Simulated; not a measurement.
# MnMoN3: a trial structure relaxed, part 4 of 4

The task: take a trial cell of MnMoN3 to zero force and stress.

DFT PBE, scalar-relativistic, plane waves, PAW. Earlier steps stand in the parts before.

## (5) Changing settings: xc_grid 3, chi_scale 0.3

The input, input.yaml:

```yaml
crystal:
  lattice:
    - [3.6531671355, 0.0, 0.0]
    - [0.0, 3.6531671355, 0.0]
    - [0.0, 0.0, 3.6531671355]
  atoms:
    - { symbol: Mn, position: [0.5, 0.5, 0.5], spin: -1.44 }
    - { symbol: Mo, position: [0.0, 0.0, 0.0], spin: -1.65 }
    - { symbol: "N", position: [0.0, 0.5, 0.5], spin: 0.2 }
    - { symbol: "N", position: [0.5, 0.5, 0.0], spin: 0.2 }
    - { symbol: "N", position: [0.5, 0.0, 0.5], spin: 0.2 }
basis:
  ecutwfc: 420
  xc_grid: 3
kpoints:
  mp_grid: { grid: [10, 10, 10] }
hamiltonian:
  xc: pbe
scf:
  occupations: { method: gaussian, width: 0.1 }
  initial_density: { chi_scale: 0.3 }
output:
  forces: true
  eigenvalues: true
  stress: true
magnetization:
  spin_polarized: true
relax:
  adjacent_minimum: "off"
  f_tol: 0.01
  max_steps: 80
  cell: { stress_tol: 0.05 }
```

Run with:

```sh
dft run input.yaml --threads 1 --pin off --max-ram 2560MiB --backend cpu --events-out ev --progress --plain --runs-dir out
```

Output:

```text
Warning: RAYON_NUM_THREADS=1 ignored (pool sized by the plan → 1); use --threads N
Engine: dft, aarch64-unknown-linux-gnu
Pseudopotentials: kind: paw
Pseudopotential: Mn, paw, valence charge 15, recommended cutoff 420 eV (normal), Mn.paw
Pseudopotential: Mo, paw, valence charge 14, recommended cutoff 420 eV (normal), Mo.paw
Pseudopotential: N, paw, valence charge 5, recommended cutoff 420 eV (normal), N.paw
Functional definition: PBE
  parameter kappa = 0.804
  parameter beta = 0.06672455060314922
  exchange = pbe_x(kappa = kappa, mu = beta*pi^2/3)
  correlation = pbe_c(beta = beta)
Crystal: 5 atoms, lattice volume = 48.754 Å³
Basis set: ecut = 420 eV, 949 PW (Γ), exchange–correlation on 75×75×75 points (27 copies of the dense FFT grid, shifted against one another)
Bands: 29, of which v1, the nominal top of the filled ones, is band 22 counted from 1 (21 counted from 0)
Symmetry: 48 space group operations
Space group: Pm-3m (ITA 221), of the structure as read, at distance tolerance 3.7e-5 Å
Magnetic group: BNS 221.92 (UNI 1594), of the structure as read, at distance tolerance 3.7e-5 Å
k-points: 56 of 1000
Non-local potential: Mn, projectors of the file, l = 0: 3, l = 1: 2, l = 2: 3, l = 3: 1
Non-local potential: Mo, projectors of the file, l = 0: 3, l = 1: 2, l = 2: 2, l = 3: 1
Non-local potential: N, projectors of the file, l = 0: 2, l = 1: 2, l = 2: 1
PAW form: soft (Blöchl's): semilocal exchange-correlation on the pseudo side does not see the compensation charge
PAW one-centre angular grid: Mn, 590 points (default); XC on 64 Gauss nodes
PAW one-centre angular grid: Mo, 590 points (default); XC on 64 Gauss nodes
PAW one-centre angular grid: N, 110 points (default); XC on 64 Gauss nodes
Initial density: superposition of atomic densities (chi_scale 0.3, normalization cell, long waves kept (reshape's long-wave potential 0.00 eV rms))
Starting moments: Σ|m| = 3.69 μB on 5 of 5 sites
Initial wavefunctions: pseudopotential atomic-orbital guess
Functional: x = pbe(κ = 0.804, μ = 0.2195149727645171), c = pbe(β = 0.06672455060314922)
SCF iter   1: F=—  HF=-9998.168388 eV  |F-HF|=—  |Δ(HF+E_count)|=         —  Δρ=2.06e-1 (↑2.04e-1 ↓2.06e-1)  dr2=9.33e1  dr2_m=3.74e-2  M=-2.095 μB ∫|m|=2.728 μB  β_m=0.30  ethr=3.10e-3  ⟨swp⟩=5.7  Hψ=12361  notcnv=0
Mixer restart at iter 1: flushing history
preconditioner: auto → Kerker (q_TF=auto, 2.682 Å⁻¹)  [metal: Δε(μ)=0.009 eV  Ē_g=8.112 eV  σ=0.100 eV  W_gap=0.05  n_scr=18 (ndim 8)  ℏωp=28.1 eV  f_vac=0.000  D(μ)=4.56/eV (n_scr^D=56)]
spin=Collinear: Kerker preconditioning applied to the charge; magnetization (m = ρ↑ − ρ↓) channel mixes plain (no charge-response kernel on spin).
SCF iter   2: F=—  HF=-9999.293149 eV  |F-HF|=—  |Δ(HF+E_count)|=    1.12e0  Δρ=6.92e-2 (↑6.70e-2 ↓6.92e-2)  dr2=1.53e1  dr2_m=2.63e-2  M=-2.098 μB ∫|m|=2.899 μB  β_m=0.36  ethr=3.10e-3  ⟨swp⟩=3.8  Hψ=9067  notcnv=0  defer=153
SCF iter   3: F=—  HF=-10001.004522 eV  |F-HF|=—  |Δ(HF+E_count)|=    1.71e0  Δρ=3.64e-2 (↑3.37e-2 ↓3.64e-2)  dr2=4.07e0  dr2_m=1.66e-2  M=-2.053 μB ∫|m|=2.901 μB  β_m=0.62  ethr=3.10e-3  ⟨swp⟩=2.8  Hψ=6959  notcnv=0  defer=139
SCF iter   4: F=—  HF=-10001.719496 eV  |F-HF|=—  |Δ(HF+E_count)|=   7.15e-1  Δρ=3.57e-2 (↑3.30e-2 ↓3.57e-2)  dr2=1.67e0  dr2_m=2.98e-3  M=-2.066 μB ∫|m|=2.895 μB  β_m=0.81  ethr=3.10e-3  ⟨swp⟩=3.3  Hψ=6915  notcnv=0  defer=105
SCF iter   5: F=—  HF=-10002.324028 eV  |F-HF|=—  |Δ(HF+E_count)|=   6.05e-1  Δρ=1.10e-2 (↑1.10e-2 ↓6.24e-3)  dr2=9.46e-2  dr2_m=7.26e-3  M=-2.142 μB ∫|m|=3.021 μB  β_m=0.90  ethr=3.10e-3  ⟨swp⟩=2.6  Hψ=6451  notcnv=0  defer=117
SCF iter   6: F=—  HF=-10002.427057 eV  |F-HF|=—  |Δ(HF+E_count)|=         —  Δρ=1.47e-2 (↑1.47e-2 ↓7.72e-3)  dr2=5.41e-2  dr2_m=4.88e-2  M=-2.382 μB ∫|m|=3.482 μB  β_m=0.90  ethr=2.15e-4  ⟨swp⟩=2.2  Hψ=5231  notcnv=0  defer=118
Mixer restart at iter 6: flushing history
SCF iter   7: F=—  HF=-10002.445515 eV  |F-HF|=—  |Δ(HF+E_count)|=   1.85e-2  Δρ=1.52e-2 (↑5.06e-3 ↓1.52e-2)  dr2=5.21e-2  dr2_m=3.81e-2  M=-2.523 μB ∫|m|=3.720 μB  β_m=0.95  ethr=1.23e-4  ⟨swp⟩=2.4  Hψ=6616  notcnv=0  defer=121
SCF iter   8: F=—  HF=-10002.444103 eV  |F-HF|=—  |Δ(HF+E_count)|=   1.41e-3  Δρ=1.03e-2 (↑6.73e-3 ↓1.03e-2)  dr2=1.05e-1  dr2_m=3.71e-3  M=-2.518 μB ∫|m|=3.773 μB  β_m=0.76  ethr=1.18e-4  ⟨swp⟩=2.4  Hψ=7054  notcnv=0  defer=120
SCF iter   9: F=—  HF=-10002.434375 eV  |F-HF|=—  |Δ(HF+E_count)|=   9.73e-3  Δρ=6.31e-4 (↑6.31e-4 ↓4.24e-4)  dr2=5.30e-4  dr2_m=3.82e-5  M=-2.585 μB ∫|m|=3.888 μB  β_m=0.88  ethr=1.18e-4  ⟨swp⟩=2.1  Hψ=6472  notcnv=0  defer=121
SCF iter  10: F=—  HF=-10002.434452 eV  |F-HF|=—  |Δ(HF+E_count)|=   7.71e-5  Δρ=4.62e-4 (↑3.06e-4 ↓4.62e-4)  dr2=4.31e-5  dr2_m=5.74e-5  M=-2.581 μB ∫|m|=3.890 μB  β_m=0.94  ethr=1.20e-6  ⟨swp⟩=2.1  Hψ=5023  notcnv=0  defer=123
SCF iter  11: F=—  HF=-10002.434176 eV  |F-HF|=—  |Δ(HF+E_count)|=   2.76e-4  Δρ=3.10e-4 (↑9.35e-5 ↓3.10e-4)  dr2=4.14e-5  dr2_m=1.48e-5  M=-2.584 μB ∫|m|=3.902 μB  β_m=0.97  ethr=9.79e-8  ⟨swp⟩=2.1  Hψ=5667  notcnv=0  defer=123
SCF iter  12: F=—  HF=-10002.434180 eV  |F-HF|=—  |Δ(HF+E_count)|=   4.00e-6  Δρ=1.31e-4 (↑7.03e-5 ↓1.31e-4)  dr2=5.39e-6  dr2_m=3.35e-6  M=-2.584 μB ∫|m|=3.903 μB  β_m=0.99  ethr=9.42e-8  ⟨swp⟩=2.2  Hψ=4329  notcnv=0  defer=123
SCF iter  13: F=—  HF=-10002.434180 eV  |F-HF|=—  |Δ(HF+E_count)|=   5.99e-8  Δρ=3.51e-5 (↑3.51e-5 ↓1.73e-5)  dr2=3.78e-7  dr2_m=2.71e-7  M=-2.585 μB ∫|m|=3.905 μB  β_m=0.99  ethr=1.23e-8  ⟨swp⟩=2.3  Hψ=5358  notcnv=0  defer=123
SCF iter  14: F=—  HF=-10002.434180 eV  |F-HF|=—  |Δ(HF+E_count)|=   9.65e-8  Δρ=1.24e-5 (↑8.12e-6 ↓1.24e-5)  dr2=1.50e-7  dr2_m=5.99e-9  M=-2.585 μB ∫|m|=3.906 μB  β_m=1.00  ethr=8.58e-10  ⟨swp⟩=2.0  Hψ=5123  notcnv=0  defer=123
SCF iter  15: F=—  HF=-10002.434180 eV  |F-HF|=—  |Δ(HF+E_count)|=   2.76e-8  Δρ=1.35e-6 (↑1.01e-6 ↓1.35e-6)  dr2=3.63e-10  dr2_m=4.85e-10  M=-2.585 μB ∫|m|=3.906 μB  β_m=0.99  ethr=3.42e-10  ⟨swp⟩=2.2  Hψ=4736  notcnv=0  defer=123
SCF iter  16: F=-10002.434180 eV  HF=-10002.434180 eV  |F-HF|=9.24e-9  |Δ(HF+E_count)|=   2.22e-9  Δρ=2.34e-6 (↑2.34e-6 ↓2.22e-6)  dr2=1.00e-8  dr2_m=1.43e-11  M=-2.585 μB ∫|m|=3.906 μB  ethr=1.00e-12  ⟨swp⟩=5.3  Hψ=12616  notcnv=0
SCF 1 converged in 16 iterations: F = -10002.434180 eV  dr2 = 1.00e-8
relax step   1: F+E_penalty+E_count = -10002.43417990 eV  Δ(F+E_penalty+E_count) = +0.000e0 eV  max|allowed force component| = 7.615e-29 eV/Å  Δτ_max = 0.0000 Å  P = -0.723 GPa  Ω = 48.754 Å³  (16 SCF iters, dr2 threshold 1.00e-7 eV, accepted)
[... 16 lines left out ...]
relax step   2: F+E_penalty+E_count = -10002.43481571 eV  Δ(F+E_penalty+E_count) = -6.358e-4 eV  max|allowed force component| = 5.522e-30 eV/Å  Δτ_max = 0.0000 Å  P = -0.258 GPa  Ω = 48.657 Å³  energy of the carried Pulay correction = +3.395e-4 eV  (9 SCF iters, dr2 threshold 5.00e-7 eV, accepted)
[... 13 lines left out ...]
relax step   3: F+E_penalty+E_count = -10002.43504693 eV  Δ(F+E_penalty+E_count) = -2.312e-4 eV  max|allowed force component| = 7.862e-30 eV/Å  Δτ_max = 0.0000 Å  P = +0.002 GPa  Ω = 48.604 Å³  energy of the carried Pulay correction = +5.280e-4 eV  (9 SCF iters, dr2 threshold 1.67e-7 eV, accepted)
[... 13 lines left out ...]
relax step   4: F+E_penalty+E_count = -10002.43442352 eV  Δ(F+E_penalty+E_count) = +6.234e-4 eV  max|allowed force component| = 1.378e-29 eV/Å  Δτ_max = 0.0000 Å  P = -0.016 GPa  Ω = 48.604 Å³  stress off target by 1.61e-2 GPa  SCF on the basis re-selected at this cell (its energy is not comparable with the rows above)  (9 SCF iters)
basis re-selected at this cell: Δ(F+E_penalty+E_count) = +6.234e-4 eV, ΔP = -0.018 GPa vs the last step (what re-selecting the basis moved, of the pressure what is left beyond the Pulay correction that the steps carried, after the strain that the cell walked since its last selection, with what the two solves' SCF thresholds leave and, on support functions, any second-order correction that the steps lacked; it is no measure of the basis error at this ecutwfc). This SCF's stress stands 1.61e-2 GPa from its target on what of the cell is left free (relax.cell.stress_tol is 5.00e-2 GPa) and its largest allowed force component is 1.38e-29 eV/Å (relax.f_tol is 1.00e-2 eV/Å): within both
SCF converged after 9 iterations
Magnetization: -2.5693 μB (20.7153 up, 23.2847 down)
Absolute magnetization: 3.8717 μB (∫|ρ↑−ρ↓|, with the PAW one-centre terms)
Spin contamination: 0.2225 ħ² per cell (⟨S²⟩ above its minimum at these occupations)
Per-site moments (μB) at R_I (Å): [(-1.308268334758255, 0.752691588121954), (-1.3818841621779852, 1.0644666522062112), (0.1833117293399914, 0.752691588121954), (0.18331172933999154, 0.752691588121954), (0.18331172933999126, 0.752691588121954)]
Free energy (F): -10002.434424 eV
Harris-Foulkes:  -10002.434424 eV  (|F-HF|=3.64e-12)
Internal energy: -10002.420378 eV  (E = F + TS)
E sigma→0 (E₀):  -10002.427401 eV
Entropy (-TS):   -0.014046 eV (-2.809 meV/atom)
Fermi energy:    15.600899 eV
--- Per-component energies (eV) ---
  E_band       = -280.959022
  E_kinetic    = 1128.288791
  E_local      = -3392.120257  (includes V_loc(G=0)·N_el)
  E_nonlocal   = 515.449040
  E_hartree    = 1275.927554
  E_xc         = -475.713583
  E_vxc        = -601.497805  (∫ρ·V_xc dr)
  E_paw        = -4873.108204  (= ΣΔE_a)
  E_vpaw       = -482.934321  (= ΣTr[D̂ρ^β])
  E_aug_tail   = 0.000294  (compensation charges beyond the density's cutoff)
  E_ewald      = -4181.144012
  E_smearing   = -0.014046  (= −TS)
  E_closure    = 0.000000  (closes the sum)
  Σ components = -10002.434424   (vs F -10002.434424, Δ=0.00e0)
--- Forces (eV/Å), atoms counted from 1 ---
  atom   1  Mn     0.00000000    -0.00000000    -0.00000000
  atom   2  Mo     0.00000000     0.00000000    -0.00000000
  atom   3  N      0.00000000    -0.00000000    -0.00000000
  atom   4  N     -0.00000000    -0.00000000     0.00000000
  atom   5  N     -0.00000000    -0.00000000     0.00000000
  max |Σ_I F_I| component: 1.53e-29 eV/Å
--- Stress (GPa, compression-positive) ---
       -0.016079       0.000000      -0.000000
        0.000000      -0.016079      -0.000000
       -0.000000      -0.000000      -0.016079
  P = ⅓ Tr σ = -0.0161 GPa (-0.161 kbar)
--- Band table (eV; the first three rows and the last of 112) ---
  k-point 0 ↑: bands = ["-63.9608", "-45.8955", "-32.7751", "-32.7751", "-32.7751", "-19.8184", "-19.8184", "-19.8184", "-1.7574", "1.3235", "1.3235", "10.2396", "10.2396", "10.2396", "13.7334", "13.7334", "13.7334", "14.0777", "14.0777", "14.0777", "14.7144", "14.7144", "15.2243", "15.2243", "15.2243", "16.4251", "16.4251", "16.4251", "17.3823"]
[... 3 lines left out ...]
--- Relaxed structure (3 steps of the walk, 3 accepted, 1 SCFs on fresh bases) ---
  F+E_penalty+E_count = -10002.43442352 eV   max|allowed force component| = 1.378e-29 eV/Å   (the final SCF, on the basis selected at the relaxed cell)
  cell:  # Å, volume = 48.6037 Å³
    - [3.649413760591292, -1.0191379289049122e-33, 2.728400754548584e-34]
    - [-9.950638046000717e-34, 3.649413760591292, 8.024708101613482e-36]
    - [2.728400754548584e-34, 8.024708101613482e-36, 3.649413760591292]
  atoms:
    - { symbol: Mn, position: [0.5, 0.5, 0.5] }
    - { symbol: Mo, position: [4.525086883834796e-35, -8.786576473458653e-36, 7.468590002447394e-36] }
    - { symbol: N, position: [-1.405852235755991e-35, 0.5, 0.5] }
    - { symbol: N, position: [0.5, 0.5, 8.786576473496363e-37] }
    - { symbol: N, position: [0.5, 4.3932882366779284e-36, 0.5] }
```

Run time: 59 s. Hardware: 1 thread of Arm Neoverse V1, shared host; peak memory 0.44 GiB.

| run | ending | energy change | pressure (GPa) | gap (eV) | abs. moment (μB) | force (eV/Å) | cycles | time |
| --- | --- | --- | --- | --- | --- | --- | --- | --- |
| step 4 | converged | 0 | 0.0 | 0.00 | 3.87 | 0.00 | - | 61 s |
| variant | converged | 0.0 meV/atom | 0.0 | 0.00 | 3.87 | 0.00 | - | 59 s |

Changing the numerical grids and start leaves the energy as it was (0.0 meV/atom).

## (6) Results

This closing draws on all 4 parts. Changes of volume or cell count from the first structure of part 1.

| quantity | value |
| --- | --- |
| symmetry at the end (tolerance 0.05 Å) | space group Pm-3m (No. 221) |
| conventional cell | a = 3.649 Å, b = 3.649 Å, c = 3.649 Å, α = 90.00°, β = 90.00°, γ = 90.00° |
| volume | 9.72 Å³/atom |
| energy over the elements (uncorrected; H, N, O, F and Cl as molecules) | +0.90 eV/atom |
| gap on the mesh | none (metal) |
| total moment | -2.57 μB/cell |

The space group Pm-3m (No. 221) is kept, and the volume per atom shrinks by 5.1 % from the first guess. The formation energy is positive, so the separate elements lie lower. No finished test with a distortion of lower symmetry is shown, so the end may be a saddle point. Other magnetic orders were not searched.
